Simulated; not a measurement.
**VRu: substituted relatives**

Aim: put other elements on the sites of VRu (Ru → Zr), relax each crystal within the symmetry of the start, and see how size, gap and stability follow.

Computed with an electronic-structure code (DFT PBEsol, scalar-relativistic, plane waves, PAW, unless a step's input says otherwise).

1 further run of the same task is left out (set aside as unsound or not needed). Runs told in other sessions of the task aren't counted.

### 1 Starting point

Symmetry: Pm-3m, No. 221, cubic system. Conventional cell: a = 2.971 Å, b = 2.971 Å, c = 2.971 Å, α = 90.00°, β = 90.00°, γ = 90.00°. Around V (site symmetry m-3m) lie 8 Ru at 2.57 Å. Around Ru (site symmetry m-3m) lie 8 V at 2.57 Å.

Structure file:

```
V Ru
1.0
     2.97121    0.00000    0.00000
     0.00000    2.97121    0.00000
     0.00000    0.00000    2.97121
V Ru
1 1
Direct
  0.50000 0.50000 0.50000
  0.00000 0.00000 0.00000
```

It is the result of an earlier relaxation at this level (volume 13.12 Å³/atom; gap on the mesh: none (metal), site moments up to 0.3 μB).

### 2 The substitution Ru → Zr

The start of ZrV: fractional positions of relaxed VRu, cell scaled by 1.066, a guess from tabulated radii. Atoms that may carry a moment start with parallel spins.

### 3 Probe: one point at the start (ZrV)

Input file input.yaml:

```yaml
crystal:
  lattice:
    - [3.1671343445, 0.0, 0.0]
    - [0.0, 3.1671343445, 0.0]
    - [0.0, 0.0, 3.1671343445]
  atoms:
    - { symbol: V, position: [0.5, 0.5, 0.5], spin: 2.0 }
    - { symbol: Zr, position: [0.0, 0.0, 0.0] }
basis:
  ecutwfc: 420
kpoints:
  mp_grid: { grid: [6, 6, 6] }
hamiltonian:
  xc: pbesol
scf:
  occupations: { method: gaussian, width: 0.1 }
  lower_state_search: "off"
output:
  forces: true
  stress: true
  eigenvalues: true
  populations: true
magnetization:
  spin_polarized: true
```

On the command line:

```
$ dft run input.yaml --threads 1 --pin off --max-ram 2560MiB --backend cpu --events-out ev --progress --plain --runs-dir out
```

Output, cut to the lines that bear on the results:

```text
[...]
SCF converged after 20 iterations
Magnetization: 1.1531 μB (13.0766 up, 11.9234 down)
Absolute magnetization: 1.1588 μB (∫|ρ↑−ρ↓|, with the PAW one-centre terms)
Spin contamination: 0.0122 ħ² per cell (⟨S²⟩ above its minimum at these occupations)
Per-site moments (μB) at R_I (Å): [(0.8489214599231925, 1.1314127548082602), (0.09523182354741881, 1.1314127548082602)]
Free energy (F): -7013.363296 eV
[...]
E sigma→0 (E₀):  -7013.357320 eV
Entropy (-TS):   -0.011952 eV (-5.976 meV/atom)
Fermi energy:    17.253468 eV
[...]
--- Forces (eV/Å), atoms counted from 1 ---
  atom   1  V      0.00000000     0.00000000    -0.00000000
  atom   2  Zr    -0.00000000     0.00000000     0.00000000
[...]
--- Stress (GPa, compression-positive) ---
       14.073615       0.000000       0.000000
        0.000000      14.073615       0.000000
        0.000000       0.000000      14.073615
  P = ⅓ Tr σ = 14.0736 GPa (140.736 kbar)
--- Band table (eV; the first three rows and the last of 40) ---
  k-point 0 ↑: bands = ["-46.4162", "-30.3065", "-20.3787", "-20.3787", "-20.3787", "-8.1876", "-8.1876", "-8.1876", "11.0410", "13.7941", "13.7941", "17.4691", "17.4691", "17.4691", "20.2772", "20.2772", "23.1808", "23.1808"]
[...]
--- Löwdin populations: 2 sites ---
  site symbol       q [e]    m [muB]
     0      V     12.6343     0.9991
     1     Zr     12.2172     0.1316
  spilling = 0.005941 (of n_electrons = 25.000000)
```

Wall time 2.5 s (1 thread of Intel Xeon Platinum 8488C (Sapphire Rapids), shared host); peak memory 0.36 GiB.

Per atom:

```
atom  moment in the atom's sphere (μB)  Löwdin electrons
  V1                              0.85             12.63
 Zr2                              0.10             12.22
```

The probe gives pressure 14.1 GPa, largest force 0.00 eV/Å, gap on this mesh none (metal). With stress or forces this large, a rough relaxation on a coarse mesh goes ahead of the careful one.

### 4 Rough relaxation on the coarse mesh (ZrV)

input.yaml: that of step 3 with these lines changed.

```diff
@@ -6,3 +6,3 @@
   atoms:
-    - { symbol: V, position: [0.5, 0.5, 0.5], spin: 2.0 }
+    - { symbol: V, position: [0.5, 0.5, 0.5], spin: 0.93 }
     - { symbol: Zr, position: [0.0, 0.0, 0.0] }
@@ -16,3 +16,2 @@
   occupations: { method: gaussian, width: 0.1 }
-  lower_state_search: "off"
 output:
@@ -24 +23,6 @@
   spin_polarized: true
+relax:
+  adjacent_minimum: "off"
+  f_tol: 0.05
+  max_steps: 60
+  cell: { stress_tol: 0.5 }
```

On the command line:

```
$ dft run input.yaml --threads 1 --pin off --max-ram 2560MiB --backend cpu --events-out ev --progress --plain --runs-dir out
```

Output:

```text
Warning: RAYON_NUM_THREADS=1 ignored (pool sized by the plan → 1); use --threads N
Engine: dft, x86_64-unknown-linux-gnu
Pseudopotentials: kind: paw
Pseudopotential: V, paw, valence charge 13, recommended cutoff 420 eV (normal), V.paw
Pseudopotential: Zr, paw, valence charge 12, recommended cutoff 420 eV (normal), Zr.paw
Functional definition: PBEsol
  exchange = pbesol_x
  correlation = pbesol_c
Crystal: 2 atoms, lattice volume = 31.769 Å³
Basis set: ecut = 420 eV, 619 PW (Γ), exchange–correlation on 48×48×48 points (8 copies of the dense FFT grid, shifted against one another)
Bands: 17, of which v1, the nominal top of the filled ones, is band 13 counted from 1 (12 counted from 0)
Symmetry: 48 space group operations
Space group: Pm-3m (ITA 221), of the structure as read, at distance tolerance 3.2e-5 Å
Magnetic group: BNS 221.92 (UNI 1594), of the structure as read, at distance tolerance 3.2e-5 Å
k-points: 20 of 216
Non-local potential: V, projectors of the file, l = 0: 3, l = 1: 2, l = 2: 3, l = 3: 1
Non-local potential: Zr, projectors of the file, l = 0: 3, l = 1: 2, l = 2: 2, l = 3: 2
PAW form: soft (Blöchl's): semilocal exchange-correlation on the pseudo side does not see the compensation charge
PAW frozen core: V, regenerated for the run's functional, and the local potential with it (the file was generated under x = pbe(κ = 0.804, μ = 0.2195149727645171), c = pbe(β = 0.06672455060314922))
PAW frozen core: Zr, regenerated for the run's functional, and the local potential with it (the file was generated under x = pbe(κ = 0.804, μ = 0.2195149727645171), c = pbe(β = 0.06672455060314922))
PAW one-centre angular grid: V, 590 points (default); XC on 64 Gauss nodes
PAW one-centre angular grid: Zr, 590 points (default); XC on 64 Gauss nodes
Initial density: superposition of atomic densities (chi_scale 0.1, normalization cell)
Starting moments: Σ|m| = 0.93 μB on 1 of 2 sites
Initial wavefunctions: pseudopotential atomic-orbital guess
Functional: x = pbesol(κ = 0.804, μ = 0.12345679012345678), c = pbesol(β = 0.046)
SCF iter   1: F=—  HF=-7013.917620 eV  |F-HF|=—  |Δ(HF+E_count)|=         —  Δρ=4.77e-2 (↑4.77e-2 ↓2.76e-2)  dr2=1.87e0  dr2_m=4.07e-2  M=0.988 μB ∫|m|=0.989 μB  β_m=0.30  ethr=3.10e-3  ⟨swp⟩=3.8  Hψ=2771  notcnv=0
Mixer restart at iter 1: flushing history
preconditioner: auto → none  [metal: Δε(μ)=0.093 eV  Ē_g=4.201 eV  σ=0.100 eV  W_gap=0.41  n_scr=6 (ndim 8)  ℏωp=19.8 eV  f_vac=0.000  D(μ)=3.86/eV (n_scr^D=56)  sad-step TF]
SCF iter   2: F=—  HF=-7013.019342 eV  |F-HF|=—  |Δ(HF+E_count)|=   8.98e-1  Δρ=1.99e-2 (↑1.99e-2 ↓1.30e-2)  dr2=3.17e-1  dr2_m=1.13e-2  M=1.000 μB ∫|m|=1.002 μB  β_m=0.38  ethr=3.10e-3  ⟨swp⟩=2.5  Hψ=1395  notcnv=0  defer=17
SCF iter   3: F=—  HF=-7013.002720 eV  |F-HF|=—  |Δ(HF+E_count)|=   1.66e-2  Δρ=7.87e-3 (↑7.87e-3 ↓5.77e-3)  dr2=3.22e-2  dr2_m=3.08e-3  M=1.008 μB ∫|m|=1.013 μB  β_m=0.53  ethr=1.27e-3  ⟨swp⟩=2.5  Hψ=1149  notcnv=0  defer=17
SCF iter   4: F=—  HF=-7013.248046 eV  |F-HF|=—  |Δ(HF+E_count)|=         —  Δρ=9.57e-3 (↑9.57e-3 ↓3.30e-3)  dr2=5.55e-2  dr2_m=5.72e-3  M=1.114 μB ∫|m|=1.121 μB  β_m=0.53  ethr=1.29e-4  ⟨swp⟩=2.6  Hψ=1175  notcnv=0  defer=17
Mixer restart at iter 4: flushing history
SCF iter   5: F=—  HF=-7013.373127 eV  |F-HF|=—  |Δ(HF+E_count)|=   1.25e-1  Δρ=8.38e-3 (↑8.38e-3 ↓4.23e-3)  dr2=6.16e-2  dr2_m=1.42e-3  M=1.083 μB ∫|m|=1.088 μB  β_m=0.41  ethr=1.29e-4  ⟨swp⟩=2.0  Hψ=1340  notcnv=0  defer=17
SCF iter   6: F=—  HF=-7013.340682 eV  |F-HF|=—  |Δ(HF+E_count)|=   3.24e-2  Δρ=2.86e-3 (↑2.86e-3 ↓1.21e-3)  dr2=3.98e-3  dr2_m=7.45e-4  M=1.120 μB ∫|m|=1.126 μB  β_m=0.54  ethr=1.29e-4  ⟨swp⟩=2.5  Hψ=1390  notcnv=0  defer=14
SCF iter   7: F=—  HF=-7013.361333 eV  |F-HF|=—  |Δ(HF+E_count)|=   2.07e-2  Δρ=9.00e-4 (↑9.00e-4 ↓5.47e-4)  dr2=3.65e-4  dr2_m=1.12e-4  M=1.139 μB ∫|m|=1.145 μB  β_m=0.59  ethr=1.59e-5  ⟨swp⟩=2.0  Hψ=1010  notcnv=0  defer=14
SCF iter   8: F=—  HF=-7013.363287 eV  |F-HF|=—  |Δ(HF+E_count)|=   1.95e-3  Δρ=2.05e-4 (↑1.81e-4 ↓2.05e-4)  dr2=6.39e-6  dr2_m=8.89e-6  M=1.149 μB ∫|m|=1.155 μB  β_m=0.67  ethr=1.46e-6  ⟨swp⟩=2.4  Hψ=1055  notcnv=0  defer=13
SCF iter   9: F=—  HF=-7013.363293 eV  |F-HF|=—  |Δ(HF+E_count)|=   6.08e-6  Δρ=9.28e-5 (↑5.85e-5 ↓9.28e-5)  dr2=4.08e-6  dr2_m=8.47e-7  M=1.152 μB ∫|m|=1.157 μB  β_m=0.81  ethr=2.56e-8  ⟨swp⟩=2.2  Hψ=1001  notcnv=0  defer=13
SCF iter  10: F=—  HF=-7013.363295 eV  |F-HF|=—  |Δ(HF+E_count)|=   2.20e-6  Δρ=3.23e-5 (↑1.80e-5 ↓3.23e-5)  dr2=1.10e-6  dr2_m=3.03e-8  M=1.153 μB ∫|m|=1.159 μB  β_m=0.90  ethr=1.63e-8  ⟨swp⟩=1.9  Hψ=792  notcnv=0  defer=13
SCF iter  11: F=—  HF=-7013.363296 eV  |F-HF|=—  |Δ(HF+E_count)|=   5.47e-7  Δρ=6.24e-6 (↑1.53e-6 ↓6.24e-6)  dr2=1.59e-8  dr2_m=3.88e-9  M=1.153 μB ∫|m|=1.159 μB  β_m=0.95  ethr=4.39e-9  ⟨swp⟩=1.9  Hψ=817  notcnv=0  defer=13
SCF iter  12: F=—  HF=-7013.363296 eV  |F-HF|=—  |Δ(HF+E_count)|=   1.79e-8  Δρ=1.56e-6 (↑1.56e-6 ↓9.62e-7)  dr2=2.51e-9  dr2_m=5.82e-11  M=1.153 μB ∫|m|=1.159 μB  β_m=0.98  ethr=6.34e-11  ⟨swp⟩=2.0  Hψ=957  notcnv=0  defer=13
SCF iter  13: F=-7013.363296 eV  HF=-7013.363296 eV  |F-HF|=5.30e-10  |Δ(HF+E_count)|=  7.88e-10  Δρ=7.18e-7 (↑7.18e-7 ↓4.14e-7)  dr2=5.82e-10  dr2_m=6.89e-12  M=1.153 μB ∫|m|=1.159 μB  ethr=1.00e-11  ⟨swp⟩=2.3  Hψ=1851  notcnv=0
SCF 1 converged in 13 iterations: F = -7013.363296 eV  dr2 = 5.82e-10
relax step   1: F+E_penalty+E_count = -7013.36329602 eV  Δ(F+E_penalty+E_count) = +0.000e0 eV  max|allowed force component| = 1.070e-28 eV/Å  Δτ_max = 0.0000 Å  P = +14.074 GPa  Ω = 31.769 Å³  (13 SCF iters, dr2 threshold 1.00e-7 eV, accepted)
[... 20 lines left out ...]
relax step   2: F+E_penalty+E_count = -7013.47606819 eV  Δ(F+E_penalty+E_count) = -1.128e-1 eV  max|allowed force component| = 4.306e-30 eV/Å  Δτ_max = 0.0000 Å  P = -3.570 GPa  Ω = 36.645 Å³  energy of the carried Pulay correction = -1.221e-3 eV  (12 SCF iters, dr2 threshold 2.00e-7 eV, accepted)
[... 14 lines left out ...]
relax step   3: F+E_penalty+E_count = -7013.49324074 eV  Δ(F+E_penalty+E_count) = -1.717e-2 eV  max|allowed force component| = 1.496e-29 eV/Å  Δτ_max = 0.0000 Å  P = -1.185 GPa  Ω = 35.542 Å³  energy of the carried Pulay correction = -9.597e-4 eV  (10 SCF iters, dr2 threshold 2.00e-7 eV, accepted)
[... 15 lines left out ...]
relax step   4: F+E_penalty+E_count = -7013.49490928 eV  Δ(F+E_penalty+E_count) = -1.669e-3 eV  max|allowed force component| = 1.321e-29 eV/Å  Δτ_max = 0.0000 Å  P = +0.065 GPa  Ω = 35.104 Å³  energy of the carried Pulay correction = -8.539e-4 eV  (10 SCF iters, dr2 threshold 2.00e-7 eV, accepted)
[... 12 lines left out ...]
relax step   5: F+E_penalty+E_count = -7013.49625645 eV  Δ(F+E_penalty+E_count) = -1.347e-3 eV  max|allowed force component| = 5.062e-30 eV/Å  Δτ_max = 0.0000 Å  P = +0.135 GPa  Ω = 35.104 Å³  stress off target by 1.35e-1 GPa  SCF on the basis re-selected at this cell (its energy is not comparable with the rows above)  (8 SCF iters)
basis re-selected at this cell: Δ(F+E_penalty+E_count) = -1.347e-3 eV, ΔP = +0.070 GPa vs the last step (what re-selecting the basis moved, of the pressure what is left beyond the Pulay correction that the steps carried, after the strain that the cell walked since its last selection, with what the two solves' SCF thresholds leave and, on support functions, any second-order correction that the steps lacked; it is no measure of the basis error at this ecutwfc). This SCF's stress stands 1.35e-1 GPa from its target on what of the cell is left free (relax.cell.stress_tol is 5.00e-1 GPa) and its largest allowed force component is 5.06e-30 eV/Å (relax.f_tol is 5.00e-2 eV/Å): within both
SCF converged after 8 iterations
Magnetization: 1.5433 μB (13.2716 up, 11.7284 down)
Absolute magnetization: 1.5494 μB (∫|ρ↑−ρ↓|, with the PAW one-centre terms)
Spin contamination: 0.0226 ħ² per cell (⟨S²⟩ above its minimum at these occupations)
Per-site moments (μB) at R_I (Å): [(1.1624129231733682, 1.1696950309829455), (0.10159978350802198, 1.1696950309829455)]
Free energy (F): -7013.496256 eV
Harris-Foulkes:  -7013.496256 eV  (|F-HF|=7.20e-10)
Internal energy: -7013.478576 eV  (E = F + TS)
E sigma→0 (E₀):  -7013.487416 eV
Entropy (-TS):   -0.017680 eV (-8.840 meV/atom)
Fermi energy:    15.408338 eV
--- Per-component energies (eV) ---
  E_band       = -230.652286
  E_kinetic    = 671.057326
  E_local      = -1583.067238  (includes V_loc(G=0)·N_el)
  E_nonlocal   = 40.515853
  E_hartree    = 638.551438
  E_xc         = -290.093460
  E_vxc        = -355.420716  (∫ρ·V_xc dr)
  E_paw        = -3987.808391  (= ΣΔE_a)
  E_vpaw       = -280.841626  (= ΣTr[D̂ρ^β])
  E_aug_tail   = 0.000282  (compensation charges beyond the density's cutoff)
  E_ewald      = -2502.949786
  E_core_change = 0.315400  (= ΣΔE_core)
  E_smearing   = -0.017680  (= −TS)
  E_closure    = -0.000000  (closes the sum)
  Σ components = -7013.496256   (vs F -7013.496256, Δ=0.00e0)
--- Forces (eV/Å), atoms counted from 1 ---
  atom   1  V     -0.00000000     0.00000000     0.00000000
  atom   2  Zr    -0.00000000     0.00000000     0.00000000
  max |Σ_I F_I| component: 1.09e-29 eV/Å
--- Stress (GPa, compression-positive) ---
        0.134842       0.000000      -0.000000
        0.000000       0.134842       0.000000
       -0.000000       0.000000       0.134842
  P = ⅓ Tr σ = 0.1348 GPa (1.348 kbar)
--- Band table (eV; the first three rows and the last of 40) ---
  k-point 0 ↑: bands = ["-48.4904", "-32.4261", "-22.4390", "-22.4390", "-22.4390", "-10.3412", "-10.3412", "-10.3412", "9.2584", "12.3755", "12.3755", "15.5210", "15.5210", "15.5210", "18.0967", "18.0967", "20.6615"]
  k-point 1 ↑: bands = ["-48.4890", "-32.4178", "-22.4526", "-22.4366", "-22.4366", "-10.4695", "-10.3355", "-10.3355", "9.7904", "12.6606", "12.7345", "15.4846", "15.4846", "15.6641", "17.5823", "18.2499", "19.3183"]
  k-point 2 ↑: bands = ["-48.4862", "-32.4011", "-22.4797", "-22.4317", "-22.4317", "-10.7179", "-10.3241", "-10.3241", "11.1470", "13.2987", "13.4810", "15.4875", "15.4875", "15.9978", "16.3176", "17.7365", "17.7365"]
  k-point 19 ↓: bands = ["-47.4053", "-32.2478", "-21.4292", "-21.4292", "-21.4292", "-10.6482", "-10.6482", "-10.6482", "14.1557", "14.1557", "14.1557", "15.5646", "15.5646", "15.5646", "17.9435", "17.9435", "21.4078"]
--- Relaxed structure (4 steps of the walk, 4 accepted, 1 SCFs on fresh bases) ---
  F+E_penalty+E_count = -7013.49625645 eV   max|allowed force component| = 5.062e-30 eV/Å   (the final SCF, on the basis selected at the relaxed cell)
  cell:  # Å, volume = 35.1038 Å³
    - [3.2742969260982853, 1.8697569876759416e-33, 1.5728427879162425e-33]
    - [2.1265476469275728e-33, 3.2742969260982853, -2.5679065925163143e-34]
    - [2.1506217712324133e-33, -2.5679065925163143e-34, 3.2742969260982853]
  atoms:
    - { symbol: V, position: [0.5, 0.5, 0.5] }
    - { symbol: Zr, position: [-2.026995315951805e-34, 5.675586884664416e-34, -4.608853750941196e-48] }
--- Löwdin populations: 2 sites ---
  site symbol       q [e]    m [muB]
     0      V     12.6517     1.3728
     1     Zr     12.1733     0.1269
  spilling = 0.007003 (of n_electrons = 25.000000)
```

It took 8 s on 1 thread of Intel Xeon Platinum 8488C (Sapphire Rapids), shared host; peak memory 0.39 GiB.

Step by step:

```csv
step,energy from step 1 (eV/cell),largest force component (eV/Å),pressure (GPa),volume (Å³)
1,0.0000,0.0000,14.07,31.77
2,-0.1128,0.0000,-3.57,36.65
3,-0.1299,0.0000,-1.19,35.54
4,-0.1316,0.0000,0.06,35.10
5,-0.1330,0.0000,0.13,35.10
```

Step 1 is the start. Step 5 repeats the geometry before it on a plane-wave basis chosen anew for that cell, so its energy need not be comparable with the rows above.

|  | before | after | change |
| --- | --- | --- | --- |
| a (Å) | 3.167 | 3.274 | +3.4 % |
| b (Å) | 3.167 | 3.274 | +3.4 % |
| c (Å) | 3.167 | 3.274 | +3.4 % |
| volume (Å³/atom) | 15.88 | 17.55 | +10.5 % |
| shortest distance (Å) | 2.743 | 2.836 | +3.4 % |
| space group (0.01 Å) | Pm-3m | Pm-3m | same |

Forces and stress were held to the start's 48 operations: a distortion of lower symmetry was not tested.

By site:

```
atom  moment in the atom's sphere (μB)  Löwdin electrons
  V1                              1.16             12.65
 Zr2                              0.10             12.17
```

The Löwdin counts miss 0.18 of the 25 electrons, which the atomic orbitals do not span, so they are no charges.

(Part 1 of 2 ends here.)
